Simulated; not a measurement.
# C₈H₁₆: single points with varied inputs, part 2 of 2

Gaussian basis; the settings change from run to run.

**6. r2SCAN50/6-31G**

Options: atoms shaken by 0.15 Å.

in.yaml

```yaml
crystal:
  periodic: [false, false, false]
  atoms:
    - {symbol: C, position_ang: [0.537398, -1.096269, 1.520734]}
    - {symbol: C, position_ang: [-0.343050, -0.668664, 0.996563]}
    - {symbol: C, position_ang: [-1.660720, -0.518211, 0.988873]}
    - {symbol: C, position_ang: [0.567954, 0.191825, -0.455894]}
    - {symbol: C, position_ang: [0.106692, 1.664394, -0.734510]}
    - {symbol: C, position_ang: [0.687648, 2.510345, 0.785403]}
    - {symbol: C, position_ang: [0.051853, -0.310450, -1.761798]}
    - {symbol: C, position_ang: [0.294696, -1.983283, -1.674371]}
    - {symbol: H, position_ang: [1.762402, -1.248983, 1.519368]}
    - {symbol: H, position_ang: [0.197960, -1.485930, 2.929527]}
    - {symbol: H, position_ang: [-1.880936, 0.674445, 0.973331]}
    - {symbol: H, position_ang: [-1.985570, -0.780833, 0.119739]}
    - {symbol: H, position_ang: [-1.924541, -0.835660, 1.842476]}
    - {symbol: H, position_ang: [1.530526, -0.019641, -0.322435]}
    - {symbol: H, position_ang: [0.674944, 1.610858, -1.428871]}
    - {symbol: H, position_ang: [-1.099176, 1.887288, -0.651006]}
    - {symbol: H, position_ang: [0.580516, 3.570510, 0.694658]}
    - {symbol: H, position_ang: [1.688101, 2.477135, 0.866979]}
    - {symbol: H, position_ang: [0.210037, 1.921230, 1.827240]}
    - {symbol: H, position_ang: [-0.959607, -0.157352, -1.594342]}
    - {symbol: H, position_ang: [0.434158, 0.144032, -2.281594]}
    - {symbol: H, position_ang: [-0.024550, -2.319184, -2.722837]}
    - {symbol: H, position_ang: [-0.337685, -2.478500, -0.766144]}
    - {symbol: H, position_ang: [1.273028, -2.217470, -1.661342]}
basis:
  gaussian: {orbitals: 6-31G}
hamiltonian: {xc: {name: r2SCAN50}}
output: {forces: true}
```

Launch:

```sh
dft run in.yaml --threads 4 --pin off --events-out ev --progress --plain --max-ram 66560MiB --backend cpu
```

The program printed, shortened:

```text
Functional definition: r2SCAN50
  name "r2SCAN50"
  cite "Bursch, Neugebauer, Ehlert & Grimme, J. Chem. Phys. 156, 134105 (2022) doi:10.1063/5.0086040"
  cite "Furness, Kaplan, Ning, Perdew & Sun, J. Phys. Chem. Lett. 11, 8208 (2020) doi:10.1021/acs.jpclett.0c02405"
  cite "Furness, Kaplan, Ning, Perdew & Sun, J. Phys. Chem. Lett. 11, 9248 (2020) doi:10.1021/acs.jpclett.0c03077"
  parent r2scan
[...]
1528 factors; integrals over basis functions are off by at most 2.4e-4 eV
[...]
mean field -8531.26956930 eV, -313.5183739695 hartree, gradient 5.0e-5 eV, S^2 0.000000; 0 other end points of the search recorded, 0 dependent functions left out
[...]
reference -8531.26957472 eV, -313.5183741688 hartree; 32, 32 occupied and 72, 72 virtual orbitals, 1528 factors
Total energy: -8531.26957472 eV, -313.5183741688 hartree
[...]
Atom 14 at     0.674944     1.610858    -1.428871 Å, force     6.423634     3.033165    -9.884068 eV/Å
Atom 15 at    -1.099176     1.887288    -0.651006 Å, force     3.838104    -0.958776    -1.237062 eV/Å
Atom 16 at     0.580516     3.570510     0.694658 Å, force    -1.434452     0.597038     0.409662 eV/Å
Atom 17 at     1.688101     2.477135     0.866979 Å, force     3.890222    -1.285665     0.108840 eV/Å
Atom 18 at     0.210037     1.921230     1.827240 Å, force     1.189118     2.255046    -3.708928 eV/Å
Atom 19 at    -0.959607    -0.157352    -1.594342 Å, force    -1.962445     0.092777    -1.267036 eV/Å
Atom 20 at     0.434158     0.144032    -2.281594 Å, force    12.391302    14.007710   -19.372362 eV/Å
Atom 21 at    -0.024550    -2.319184    -2.722837 Å, force    -0.117850    -0.243830     1.880360 eV/Å
Atom 22 at    -0.337685    -2.478500    -0.766144 Å, force     1.789428     1.464394    -2.816958 eV/Å
Atom 23 at     1.273028    -2.217470    -1.661342 Å, force     3.549013    -0.645204     0.817558 eV/Å
Dipole moment:     0.040495     0.166860    -0.277360 e Å
```

It took 3.6 s on 4 threads of AMD EPYC 7R13, shared host.

Largest force 30.921 eV/Å, dipole 1.57 D.

**7. PBEsol/6-31G**

This run has atoms shaken by 0.03 Å, relativity set to scalar.

in.yaml

```yaml
crystal:
  periodic: [false, false, false]
  atoms:
    - {symbol: C, position_ang: [0.556202, -1.095176, 1.783385]}
    - {symbol: C, position_ang: [-0.128027, -0.463319, 0.886094]}
    - {symbol: C, position_ang: [-1.650960, -0.466941, 1.030892]}
    - {symbol: C, position_ang: [0.446467, 0.128016, -0.295014]}
    - {symbol: C, position_ang: [0.203914, 1.608649, -0.371757]}
    - {symbol: C, position_ang: [0.699334, 2.439906, 0.833477]}
    - {symbol: C, position_ang: [-0.065901, -0.528632, -1.648655]}
    - {symbol: C, position_ang: [0.312158, -2.018629, -1.669801]}
    - {symbol: H, position_ang: [1.636383, -1.113878, 1.615973]}
    - {symbol: H, position_ang: [0.189982, -1.533856, 2.634781]}
    - {symbol: H, position_ang: [-2.033449, 0.573235, 1.096101]}
    - {symbol: H, position_ang: [-2.163411, -0.868210, 0.194124]}
    - {symbol: H, position_ang: [-2.005762, -0.894458, 1.999495]}
    - {symbol: H, position_ang: [1.508450, 0.040726, -0.307396]}
    - {symbol: H, position_ang: [0.598236, 2.081229, -1.233060]}
    - {symbol: H, position_ang: [-0.944425, 1.856888, -0.527963]}
    - {symbol: H, position_ang: [0.498750, 3.513936, 0.702551]}
    - {symbol: H, position_ang: [1.749041, 2.270182, 0.939800]}
    - {symbol: H, position_ang: [0.184003, 2.071300, 1.766970]}
    - {symbol: H, position_ang: [-1.141307, -0.377429, -1.793565]}
    - {symbol: H, position_ang: [0.405477, -0.003708, -2.443853]}
    - {symbol: H, position_ang: [-0.060091, -2.429553, -2.682095]}
    - {symbol: H, position_ang: [-0.202493, -2.532064, -0.869356]}
    - {symbol: H, position_ang: [1.322608, -2.232102, -1.623787]}
basis:
  gaussian: {orbitals: 6-31G}
hamiltonian: {xc: {name: PBEsol}, pseudopotentials: {relativity: scalar}}
```

Same command.

The program printed:

```text
Functional definition: PBEsol
  name "PBEsol"
  cite "Perdew et al., Phys. Rev. Lett. 100, 136406 (2008) doi:10.1103/PhysRevLett.100.136406"
  cite "Perdew, Burke & Ernzerhof, Phys. Rev. Lett. 77, 3865 (1996) doi:10.1103/PhysRevLett.77.3865"
  parent pbesol
  exchange = pbesol_x
  correlation = pbesol_c
1528 factors; integrals over basis functions are off by at most 2.1e-4 eV
mean field evaluation 1: about -8489.0499 eV, gradient 8.4e1 eV
mean field evaluation 2: about -8470.0307 eV, gradient 1.2e2 eV
mean field evaluation 4: about -8506.9285 eV, gradient 1.1e1 eV
mean field evaluation 8: about -8507.1981 eV, gradient 1.6e-1 eV
mean field evaluation 16: about -8507.1982 eV, gradient 4.9e-5 eV
mean field -8507.19822748 eV, -312.6337684740 hartree, gradient 4.9e-5 eV, S^2 0.000000; 0 other end points of the search recorded, 0 dependent functions left out
reference -8507.19825633 eV, -312.6337695342 hartree; 32, 32 occupied and 72, 72 virtual orbitals, 1528 factors
Total energy: -8507.19825633 eV, -312.6337695342 hartree
Relativity: scalar
```

Run time: 1.6 s. Hardware: 4 threads of AMD EPYC 7R13, shared host.

**8. PBE0/6-31++G****

Options: unrestricted orbitals.

in.yaml

```yaml
crystal:
  periodic: [false, false, false]
  atoms:
    - {symbol: C, position_ang: [0.597831, -1.088271, 1.796155]}
    - {symbol: C, position_ang: [-0.168488, -0.491042, 0.888807]}
    - {symbol: C, position_ang: [-1.655883, -0.430196, 1.046207]}
    - {symbol: C, position_ang: [0.429716, 0.150867, -0.338327]}
    - {symbol: C, position_ang: [0.163966, 1.657883, -0.390786]}
    - {symbol: C, position_ang: [0.683348, 2.418018, 0.815794]}
    - {symbol: C, position_ang: [-0.046630, -0.517081, -1.631258]}
    - {symbol: C, position_ang: [0.258944, -2.001725, -1.707148]}
    - {symbol: H, position_ang: [1.675776, -1.132124, 1.682599]}
    - {symbol: H, position_ang: [0.175107, -1.552418, 2.681093]}
    - {symbol: H, position_ang: [-2.011176, 0.604328, 1.080985]}
    - {symbol: H, position_ang: [-2.166315, -0.907710, 0.204160]}
    - {symbol: H, position_ang: [-1.974681, -0.928646, 1.962132]}
    - {symbol: H, position_ang: [1.516449, 0.008541, -0.273662]}
    - {symbol: H, position_ang: [0.630029, 2.049737, -1.301332]}
    - {symbol: H, position_ang: [-0.911545, 1.832651, -0.508555]}
    - {symbol: H, position_ang: [0.504140, 3.490804, 0.714314]}
    - {symbol: H, position_ang: [1.759907, 2.269018, 0.938492]}
    - {symbol: H, position_ang: [0.204559, 2.081645, 1.738316]}
    - {symbol: H, position_ang: [-1.123170, -0.350072, -1.750619]}
    - {symbol: H, position_ang: [0.429008, 0.000193, -2.471548]}
    - {symbol: H, position_ang: [-0.065764, -2.424019, -2.660824]}
    - {symbol: H, position_ang: [-0.237675, -2.554703, -0.906589]}
    - {symbol: H, position_ang: [1.332548, -2.185675, -1.608423]}
basis:
  gaussian: {orbitals: "6-31++G**"}
magnetization: {spin_polarized: true, initial_magnetization: 0}
hamiltonian: {xc: {name: PBE0}}
output: {forces: true}
```

Launched as before.

The program printed, shortened:

```text
Functional definition: PBE0
  name "PBE0"
  cite "Adamo & Barone, J. Chem. Phys. 110, 6158 (1999) doi:10.1063/1.478522"
  cite "Perdew, Burke & Ernzerhof, Phys. Rev. Lett. 77, 3865 (1996) doi:10.1103/PhysRevLett.77.3865"
  parent pbe
[...]
2263 factors; integrals over basis functions are off by at most 1.3e-3 eV
[...]
mean field -8547.34322902 eV, -314.1090700693 hartree, gradient 1.9e-5 eV, S^2 0.000000; 0 other end points of the search recorded, 0 dependent functions left out
[...]
reference -8547.34331483 eV, -314.1090732227 hartree; 32, 32 occupied and 216, 216 virtual orbitals, 2263 factors
Total energy: -8547.34331483 eV, -314.1090732227 hartree
Atom 0 at     0.597831    -1.088271     1.796155 Å, force     0.243275    -0.196293     0.300789 eV/Å
Atom 1 at    -0.168488    -0.491042     0.888807 Å, force    -0.182798     0.136969    -0.208732 eV/Å
[...]
Atom 14 at     0.630029     2.049737    -1.301332 Å, force     0.037606     0.043801    -0.072271 eV/Å
Atom 15 at    -0.911545     1.832651    -0.508555 Å, force    -0.088156     0.027258    -0.014029 eV/Å
Atom 16 at     0.504140     3.490804     0.714314 Å, force    -0.009478     0.087106    -0.003427 eV/Å
Atom 17 at     1.759907     2.269018     0.938492 Å, force     0.083839    -0.003263     0.013510 eV/Å
Atom 18 at     0.204559     2.081645     1.738316 Å, force    -0.034482    -0.016668     0.076689 eV/Å
Atom 19 at    -1.123170    -0.350072    -1.750619 Å, force    -0.090237     0.011001    -0.023045 eV/Å
Atom 20 at     0.429008     0.000193    -2.471548 Å, force     0.037244     0.034232    -0.077330 eV/Å
Atom 21 at    -0.065764    -2.424019    -2.660824 Å, force    -0.022067    -0.038597    -0.075952 eV/Å
Atom 22 at    -0.237675    -2.554703    -0.906589 Å, force    -0.038009    -0.052909     0.057358 eV/Å
Atom 23 at     1.332548    -2.185675    -1.608423 Å, force     0.082709    -0.022743     0.003336 eV/Å
Dipole moment:    -0.061792     0.050852    -0.077731 e Å
```

Run time: 11 s. Hardware: 4 threads of AMD EPYC 7R13, shared host; peak memory 1.2 GiB.

Largest force 0.434 eV/Å, dipole 0.54 D, ⟨S²⟩ 0.000.

**9. r2SCAN/6-31G**

Set apart from the defaults: multiplicity 3, atoms shaken by 0.03 Å, D3(BJ) dispersion.

in.yaml

```yaml
crystal:
  periodic: [false, false, false]
  atoms:
    - {symbol: C, position_ang: [0.620148, -1.143485, 1.744115]}
    - {symbol: C, position_ang: [-0.174696, -0.479996, 0.888824]}
    - {symbol: C, position_ang: [-1.662544, -0.414668, 1.068574]}
    - {symbol: C, position_ang: [0.385358, 0.142264, -0.334376]}
    - {symbol: C, position_ang: [0.215083, 1.612058, -0.389449]}
    - {symbol: C, position_ang: [0.698570, 2.434991, 0.842166]}
    - {symbol: C, position_ang: [-0.074962, -0.521648, -1.630570]}
    - {symbol: C, position_ang: [0.297184, -2.039938, -1.717782]}
    - {symbol: H, position_ang: [1.679032, -1.104411, 1.749307]}
    - {symbol: H, position_ang: [0.184722, -1.568483, 2.697847]}
    - {symbol: H, position_ang: [-1.993489, 0.651336, 1.123846]}
    - {symbol: H, position_ang: [-2.164821, -0.868033, 0.232056]}
    - {symbol: H, position_ang: [-1.957034, -0.934487, 1.935135]}
    - {symbol: H, position_ang: [1.484388, -0.017428, -0.279730]}
    - {symbol: H, position_ang: [0.642594, 2.082619, -1.314693]}
    - {symbol: H, position_ang: [-0.924685, 1.852721, -0.548086]}
    - {symbol: H, position_ang: [0.511183, 3.444027, 0.772662]}
    - {symbol: H, position_ang: [1.763873, 2.271834, 0.951432]}
    - {symbol: H, position_ang: [0.227188, 2.090946, 1.727473]}
    - {symbol: H, position_ang: [-1.111223, -0.371147, -1.767731]}
    - {symbol: H, position_ang: [0.449956, -0.000554, -2.504863]}
    - {symbol: H, position_ang: [-0.046364, -2.477857, -2.610299]}
    - {symbol: H, position_ang: [-0.261806, -2.559716, -0.907734]}
    - {symbol: H, position_ang: [1.358870, -2.164488, -1.545408]}
basis:
  gaussian: {orbitals: 6-31G}
magnetization: {spin_polarized: true, initial_magnetization: 2}
hamiltonian: {xc: {name: r2SCAN}, dispersion: d3bj}
```

The command is unchanged.

The program printed, shortened:

```text
Warning: the engine holds no damping parameters fitted to this dispersion correction and functional, so the run takes those fitted to r2scan beside the three-body term, which d3bj leaves out (hamiltonian.dispersion, under Limitations)
Functional definition: r2SCAN
  name "r2SCAN"
  cite "Furness, Kaplan, Ning, Perdew & Sun, J. Phys. Chem. Lett. 11, 8208 (2020) doi:10.1021/acs.jpclett.0c02405"
  cite "Furness, Kaplan, Ning, Perdew & Sun, J. Phys. Chem. Lett. 11, 9248 (2020) doi:10.1021/acs.jpclett.0c03077"
  parent r2scan
[...]
1528 factors; integrals over basis functions are off by at most 2.3e-4 eV
[...]
mean field -8544.75433921 eV, -314.0139301235 hartree, gradient 6.6e-5 eV, S^2 2.009113; 0 other end points of the search recorded, 0 dependent functions left out
reference -8544.75434946 eV, -314.0139305002 hartree; 33, 31 occupied and 71, 73 virtual orbitals, 1528 factors
Total energy: -8544.94971749 eV, -314.0211101428 hartree
```

Wall time 4.4 s (4 threads of AMD EPYC 7R13, shared host).

⟨S²⟩ 2.009.

**10. B3LYP5/aug-cc-pVDZ**

in.yaml

```yaml
crystal:
  periodic: [false, false, false]
  atoms:
    - {symbol: C, position_ang: [0.597831, -1.088271, 1.796155]}
    - {symbol: C, position_ang: [-0.168488, -0.491042, 0.888807]}
    - {symbol: C, position_ang: [-1.655883, -0.430196, 1.046207]}
    - {symbol: C, position_ang: [0.429716, 0.150867, -0.338327]}
    - {symbol: C, position_ang: [0.163966, 1.657883, -0.390786]}
    - {symbol: C, position_ang: [0.683348, 2.418018, 0.815794]}
    - {symbol: C, position_ang: [-0.046630, -0.517081, -1.631258]}
    - {symbol: C, position_ang: [0.258944, -2.001725, -1.707148]}
    - {symbol: H, position_ang: [1.675776, -1.132124, 1.682599]}
    - {symbol: H, position_ang: [0.175107, -1.552418, 2.681093]}
    - {symbol: H, position_ang: [-2.011176, 0.604328, 1.080985]}
    - {symbol: H, position_ang: [-2.166315, -0.907710, 0.204160]}
    - {symbol: H, position_ang: [-1.974681, -0.928646, 1.962132]}
    - {symbol: H, position_ang: [1.516449, 0.008541, -0.273662]}
    - {symbol: H, position_ang: [0.630029, 2.049737, -1.301332]}
    - {symbol: H, position_ang: [-0.911545, 1.832651, -0.508555]}
    - {symbol: H, position_ang: [0.504140, 3.490804, 0.714314]}
    - {symbol: H, position_ang: [1.759907, 2.269018, 0.938492]}
    - {symbol: H, position_ang: [0.204559, 2.081645, 1.738316]}
    - {symbol: H, position_ang: [-1.123170, -0.350072, -1.750619]}
    - {symbol: H, position_ang: [0.429008, 0.000193, -2.471548]}
    - {symbol: H, position_ang: [-0.065764, -2.424019, -2.660824]}
    - {symbol: H, position_ang: [-0.237675, -2.554703, -0.906589]}
    - {symbol: H, position_ang: [1.332548, -2.185675, -1.608423]}
basis:
  gaussian: {orbitals: aug-cc-pVDZ}
hamiltonian: {xc: {name: B3LYP5}}
output: {forces: true}
```

Launch:

```sh
dft run in.yaml --threads 4 --pin off --events-out ev --progress --plain --max-ram 66560MiB --backend cuda --devices 0, --max-vram 37GiB
```

The program printed, shortened:

```text
Functional definition: B3LYP5
  name "B3LYP5"
  cite "Stephens, Devlin, Chabalowski & Frisch, J. Phys. Chem. 98, 11623 (1994) doi:10.1021/j100096a001"
  cite "Becke, Phys. Rev. A 38, 3098 (1988) doi:10.1103/PhysRevA.38.3098"
  cite "Lee, Yang & Parr, Phys. Rev. B 37, 785 (1988) doi:10.1103/PhysRevB.37.785"
  cite "Vosko, Wilk & Nusair, Can. J. Phys. 58, 1200 (1980) doi:10.1139/p80-159"
[...]
2896 factors; their error is unknown
[...]
mean field -8551.82847227 eV, -314.2738997183 hartree, gradient 4.3e-5 eV, S^2 0.000000; 0 other end points of the search recorded, 0 dependent functions left out
[...]
reference -8551.82897668 eV, -314.2739182552 hartree; 32, 32 occupied and 296, 296 virtual orbitals, 2896 factors
Total energy: -8551.82897668 eV, -314.2739182552 hartree
Atom 0 at     0.597831    -1.088271     1.796155 Å, force     0.259552    -0.221940     0.342427 eV/Å
[...]
Atom 14 at     0.630029     2.049737    -1.301332 Å, force     0.090214     0.088058    -0.161158 eV/Å
Atom 15 at    -0.911545     1.832651    -0.508555 Å, force    -0.175974     0.047492    -0.023722 eV/Å
Atom 16 at     0.504140     3.490804     0.714314 Å, force    -0.034222     0.229108    -0.019947 eV/Å
Atom 17 at     1.759907     2.269018     0.938492 Å, force     0.231043    -0.016652     0.025311 eV/Å
Atom 18 at     0.204559     2.081645     1.738316 Å, force    -0.092949    -0.036219     0.185437 eV/Å
Atom 19 at    -1.123170    -0.350072    -1.750619 Å, force    -0.179168     0.021630    -0.037545 eV/Å
Atom 20 at     0.429008     0.000193    -2.471548 Å, force     0.089747     0.080695    -0.165117 eV/Å
Atom 21 at    -0.065764    -2.424019    -2.660824 Å, force    -0.065888    -0.091683    -0.203725 eV/Å
Atom 22 at    -0.237675    -2.554703    -0.906589 Å, force    -0.101644    -0.127859     0.134881 eV/Å
Atom 23 at     1.332548    -2.185675    -1.608423 Å, force     0.228775    -0.047058     0.008422 eV/Å
Dipole moment:    -0.060823     0.052430    -0.080686 e Å
```

It took 7.5 s on 1 × H100 (card shared with other runs) with 4 threads of AMD EPYC 7R13, shared host.

Largest force 0.484 eV/Å, dipole 0.55 D.

**11. The runs in one table**

```
                level  charge  multiplicity              geometry  functions  energy (eV)   time
     SVWN5/def2-mTZVP      -1             2               relaxed        200    -8476.650   14 s
     wB97/aug-pcseg-2       0             1  scaled, point charge        736    -8557.501   14 s
rPW86-PBE/aug-cc-pVTZ       0             1               relaxed        736    -8580.395  8.5 s
r2SCAN50/x2c-TZVPPall       0             3                shaken        472    -8552.205   14 s
       r2SCAN50/6-31G       0             1                shaken        104    -8531.270  3.6 s
         PBEsol/6-31G       0             1                shaken        104    -8507.198  1.6 s
       PBE0/6-31++G**       0             1               relaxed        248    -8547.343   11 s
         r2SCAN/6-31G       0             3                shaken        104    -8544.950  4.4 s
   B3LYP5/aug-cc-pVDZ       0             1               relaxed        328    -8551.829  7.5 s
```

**12. Results**

The summary covers parts 1 to 2.

| quantity | value |
| --- | --- |
| runs | 9 |
| quickest | PBEsol/6-31G, 1.6 s |
| slowest | SVWN5/def2-mTZVP, 14 s |
| spread of total energies, same state and geometry | 33.1 eV |
| dipole, same state and geometry | 0.54 to 0.55 D |

In words: SVWN5/def2-mTZVP took 9 times as long as PBEsol/6-31G. The jobs differ in tasks and options as well as level. The totals spread over 33 eV; they can't be compared across methods or bases. At the PBE0-D4/def2-TZVP geometry and in the same state, runs without warnings or point charges leave forces up to 0.48 eV/Å (B3LYP5/aug-cc-pVDZ), against 30.9 eV/Å where the atoms were moved.
